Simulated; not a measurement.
# Sr2H6Os: K on a Sr site

Aim: put K on a Sr site into a supercell of Sr2H6Os, relax it, and see where its spin, its levels and any extra charge sit.

Computed with an electronic-structure code (DFT PBE, scalar-relativistic, plane waves, PAW, unless a step's input says otherwise).

### Step 1. The structure to begin with

It takes space group Fm-3m (No. 225, cubic). Conventional cell: a = 7.625 Å, b = 7.625 Å, c = 7.625 Å, α = 90.00°, β = 90.00°, γ = 90.00°. Around Sr (site symmetry -43m) lie 12 H at 2.70 Å. H (site symmetry 4mm) is surrounded by 1 Os at 1.72 Å. Os (site symmetry m-3m) is surrounded by 6 H at 1.72 Å.

Structure file:

```
Sr H Os
1.0
     7.62456    0.00000    0.00000
     0.00000    7.62456    0.00000
     0.00000    0.00000    7.62456
Sr H Os
8 24 4
Direct
  0.75000 0.75000 0.75000
  0.25000 0.25000 0.75000
  0.25000 0.75000 0.25000
  0.75000 0.25000 0.25000
  0.25000 0.25000 0.25000
  0.75000 0.75000 0.25000
  0.75000 0.25000 0.75000
  0.25000 0.75000 0.75000
  0.50000 0.50000 0.77385
  0.00000 0.00000 0.77385
  0.00000 0.50000 0.27385
  0.50000 0.00000 0.27385
  0.50000 0.22615 0.50000
  0.00000 0.72615 0.50000
  0.00000 0.22615 0.00000
  0.50000 0.72615 0.00000
  0.22615 0.50000 0.50000
  0.72615 0.00000 0.50000
  0.72615 0.50000 0.00000
  0.22615 0.00000 0.00000
  0.50000 0.50000 0.22615
  0.00000 0.00000 0.22615
  0.00000 0.50000 0.72615
  0.50000 0.00000 0.72615
  0.50000 0.77385 0.50000
  0.00000 0.27385 0.50000
  0.00000 0.77385 0.00000
  0.50000 0.27385 0.00000
  0.77385 0.50000 0.50000
  0.27385 0.00000 0.50000
  0.27385 0.50000 0.00000
  0.77385 0.00000 0.00000
  0.00000 0.00000 0.00000
  0.50000 0.50000 0.00000
  0.50000 0.00000 0.50000
  0.00000 0.50000 0.50000
```

The runs take a perfect supercell of 36 atoms; the defect goes to fractional position (0.750, 0.750, 0.750).

### Step 2. The perfect supercell

The input, input.yaml:

```yaml
crystal:
  lattice:
    - [7.624556, 0.0, 0.0]
    - [0.0, 7.624556, 0.0]
    - [0.0, 0.0, 7.624556]
  atoms:
    - { symbol: Sr, position: [0.75, 0.75, 0.75] }
    - { symbol: Sr, position: [0.25, 0.25, 0.75] }
    - { symbol: Sr, position: [0.25, 0.75, 0.25] }
    - { symbol: Sr, position: [0.75, 0.25, 0.25] }
    - { symbol: Sr, position: [0.25, 0.25, 0.25] }
    - { symbol: Sr, position: [0.75, 0.75, 0.25] }
    - { symbol: Sr, position: [0.75, 0.25, 0.75] }
    - { symbol: Sr, position: [0.25, 0.75, 0.75] }
    - { symbol: H, position: [0.5, 0.5, 0.773848] }
    - { symbol: H, position: [0.0, 0.0, 0.773848] }
    - { symbol: H, position: [0.0, 0.5, 0.273848] }
    - { symbol: H, position: [0.5, 0.0, 0.273848] }
    - { symbol: H, position: [0.5, 0.226152, 0.5] }
    - { symbol: H, position: [0.0, 0.726152, 0.5] }
    - { symbol: H, position: [0.0, 0.226152, 0.0] }
    - { symbol: H, position: [0.5, 0.726152, 0.0] }
    - { symbol: H, position: [0.226152, 0.5, 0.5] }
    - { symbol: H, position: [0.726152, 0.0, 0.5] }
    - { symbol: H, position: [0.726152, 0.5, 0.0] }
    - { symbol: H, position: [0.226152, 0.0, 0.0] }
    - { symbol: H, position: [0.5, 0.5, 0.226152] }
    - { symbol: H, position: [0.0, 0.0, 0.226152] }
    - { symbol: H, position: [0.0, 0.5, 0.726152] }
    - { symbol: H, position: [0.5, 0.0, 0.726152] }
    - { symbol: H, position: [0.5, 0.773848, 0.5] }
    - { symbol: H, position: [0.0, 0.273848, 0.5] }
    - { symbol: H, position: [0.0, 0.773848, 0.0] }
    - { symbol: H, position: [0.5, 0.273848, 0.0] }
    - { symbol: H, position: [0.773848, 0.5, 0.5] }
    - { symbol: H, position: [0.273848, 0.0, 0.5] }
    - { symbol: H, position: [0.273848, 0.5, 0.0] }
    - { symbol: H, position: [0.773848, 0.0, 0.0] }
    - { symbol: Os, position: [0.0, 0.0, 0.0] }
    - { symbol: Os, position: [0.5, 0.5, 0.0] }
    - { symbol: Os, position: [0.5, 0.0, 0.5] }
    - { symbol: Os, position: [0.0, 0.5, 0.5] }
basis:
  ecutwfc: 420
  fft_grid_basis: typed
kpoints:
  mp_grid: { grid: [2, 2, 2] }
hamiltonian:
  xc: pbe
scf:
  occupations: { method: gaussian, width: 0.05 }
output:
  forces: true
  stress: false
  eigenvalues: true
  bader: false
  write_density: true
  volumetric_format: npy
```

Started as:

```sh
> dft run input.yaml --threads 4 --pin off --max-ram 10240MiB --backend cpu --events-out ev --progress --plain --runs-dir out
```

Standard output (excerpt; [...] marks lines left out):

```text
Warning: RAYON_NUM_THREADS=4 ignored (pool sized by the plan → 4); use --threads N
[...]
Pseudopotentials: kind: paw
Pseudopotential: Sr, paw, valence charge 10, recommended cutoff 420 eV (normal), Sr.paw
Pseudopotential: H, paw, valence charge 1, recommended cutoff 420 eV (normal), H.paw
Pseudopotential: Os, paw, valence charge 16, recommended cutoff 420 eV (normal), Os.paw
Functional definition: PBE
[...]
Crystal: 36 atoms, lattice volume = 443.245 Å³
Basis set: ecut = 420 eV, 8709 PW (Γ), exchange–correlation on 108×108×108 points (8 copies of the dense FFT grid, shifted against one another)
Bands: 120, of which v1, the nominal top of the filled ones, is band 84 counted from 1 (83 counted from 0)
[...]
SCF iter   9: F=-74293.556750 eV  HF=-74293.556750 eV  |F-HF|=2.23e-8  |Δ(HF+E_count)|=   2.01e-7  Δρ=1.71e-6  dr2=2.93e-8  ethr=5.95e-11  ⟨swp⟩=9.0  Hψ=1864  notcnv=0
[...]
SCF converged after 9 iterations
Free energy (F): -74293.556750 eV
[...]
E sigma→0 (E₀):  -74293.556750 eV
Fermi energy:    8.242603 eV
[...]
--- Forces (eV/Å), atoms counted from 1 ---
  atom   1  Sr     0.00000000    -0.00000000     0.00000000
  atom   2  Sr     0.00000000     0.00000000    -0.00000000
  atom   3  Sr     0.00000000     0.00000000    -0.00000000
  atom   4  Sr     0.00000000     0.00000000     0.00000000
  atom   5  Sr     0.00000000     0.00000000     0.00000000
  atom   6  Sr    -0.00000000    -0.00000000    -0.00000000
  atom   7  Sr    -0.00000000     0.00000000    -0.00000000
  atom   8  Sr     0.00000000    -0.00000000     0.00000000
[...]
--- Band table (eV) ---
[...]
```

Run time: 1.8 s. Hardware: 4 threads of Intel Xeon 6975P-C (Granite Rapids), shared host; peak memory 1.2 GiB.

### Step 3. Relaxing the defect cell

Atoms within 3.2 Å of the site are nudged at random by about 0.03 Å and given small starting moments, so that symmetry and spin can break.

The input, input.yaml:

```yaml
crystal:
  lattice:
    - [7.624556, 0.0, 0.0]
    - [0.0, 7.624556, 0.0]
    - [0.0, 0.0, 7.624556]
  atoms:
    - { symbol: K, position: [0.7531454205, 0.7458854336, 0.7503886754], spin: 0.5 }
    - { symbol: Sr, position: [0.25, 0.25, 0.75] }
    - { symbol: Sr, position: [0.25, 0.75, 0.25] }
    - { symbol: Sr, position: [0.75, 0.25, 0.25] }
    - { symbol: Sr, position: [0.25, 0.25, 0.25] }
    - { symbol: Sr, position: [0.75, 0.75, 0.25] }
    - { symbol: Sr, position: [0.75, 0.25, 0.75] }
    - { symbol: Sr, position: [0.25, 0.75, 0.75] }
    - { symbol: H, position: [0.5010796033, 0.5000316932, 0.7773631409], spin: 0.5 }
    - { symbol: H, position: [0.0003465163, 0.0037360252, 0.7652692962], spin: 0.5 }
    - { symbol: H, position: [0.0, 0.5, 0.273848] }
    - { symbol: H, position: [0.5, 0.0, 0.273848] }
    - { symbol: H, position: [0.5, 0.226152, 0.5] }
    - { symbol: H, position: [-0.006955404, 0.7291699347, 0.5039945105], spin: 0.5 }
    - { symbol: H, position: [0.0, 0.226152, 0.0] }
    - { symbol: H, position: [0.5023881862, 0.7186133174, -0.0054367113], spin: 0.5 }
    - { symbol: H, position: [0.226152, 0.5, 0.5] }
    - { symbol: H, position: [0.7247594454, -7.11711e-05, 0.5094093867], spin: 0.5 }
    - { symbol: H, position: [0.7244334834, 0.4993384261, 0.0003433302], spin: 0.5 }
    - { symbol: H, position: [0.226152, 0.0, 0.0] }
    - { symbol: H, position: [0.5, 0.5, 0.226152] }
    - { symbol: H, position: [0.0, 0.0, 0.226152] }
    - { symbol: H, position: [0.0009301493, 0.4988761206, 0.7291599088], spin: 0.5 }
    - { symbol: H, position: [0.4907625614, -0.0017899626, 0.7256962435], spin: 0.5 }
    - { symbol: H, position: [0.4942625547, 0.7740098427, 0.4965268807], spin: 0.5 }
    - { symbol: H, position: [0.0, 0.273848, 0.5] }
    - { symbol: H, position: [0.0018205625, 0.7735313792, -0.0028211709], spin: 0.5 }
    - { symbol: H, position: [0.5, 0.273848, 0.0] }
    - { symbol: H, position: [0.7750991009, 0.4985761478, 0.4980308588], spin: 0.5 }
    - { symbol: H, position: [0.273848, 0.0, 0.5] }
    - { symbol: H, position: [0.273848, 0.5, 0.0] }
    - { symbol: H, position: [0.7707923822, 0.0003481501, 0.0008602689], spin: 0.5 }
    - { symbol: Os, position: [0.0, 0.0, 0.0] }
    - { symbol: Os, position: [0.5, 0.5, 0.0] }
    - { symbol: Os, position: [0.5, 0.0, 0.5] }
    - { symbol: Os, position: [0.0, 0.5, 0.5] }
magnetization:
  spin_polarized: true
basis:
  ecutwfc: 420
  fft_grid_basis: typed
kpoints:
  mp_grid: { grid: [2, 2, 2] }
hamiltonian:
  xc: pbe
scf:
  occupations: { method: gaussian, width: 0.05 }
output:
  forces: true
  stress: false
  eigenvalues: false
  bader: false
  write_density: false
  volumetric_format: npy
  populations: true
relax:
  adjacent_minimum: "off"
  max_steps: 30
  f_tol: 0.05
```

Started as:

```sh
> dft run input.yaml --threads 4 --pin off --max-ram 10240MiB --backend cpu --events-out ev --progress --plain --runs-dir out
```

Standard output (excerpt; [...] marks lines left out):

```text
settings of this run that can trade accuracy for cost: output.eigenvalues: false. Do not mix this run's numbers with those of runs without the same settings; the input reference describes each key
Warning: RAYON_NUM_THREADS=4 ignored (pool sized by the plan → 4); use --threads N
[...]
[... 1 set-up line as earlier in the session ...]
Pseudopotential: K, paw, valence charge 9, recommended cutoff 420 eV (normal), K.paw
[...]
    27      H      1.3889    -0.0026
    28      H      1.3784    -0.0026
    29      H      1.3888    -0.0026
    30      H      1.3891    -0.0026
    31      H      1.3786    -0.0026
    32     Os     16.1039     0.2654
    33     Os     16.1035     0.2662
    34     Os     16.1036     0.2660
    35     Os     16.1035     0.2662
  spilling = 0.011674 (of n_electrons = 167.000000)
settings of this run that can trade accuracy for cost: output.eigenvalues: false. Do not mix this run's numbers with those of runs without the same settings; the input reference describes each key
```

It took 32 s on 4 threads of Intel Xeon 6975P-C (Granite Rapids), shared host; peak memory 1.7 GiB.

```tsv
step	energy from step 1 (eV)	largest force component (eV/Å)
1	0.000	0.937
2	-0.028	0.735
3	-0.258	0.048
4	-0.258	0.048
```

(Part 1 of 4 ends here.)
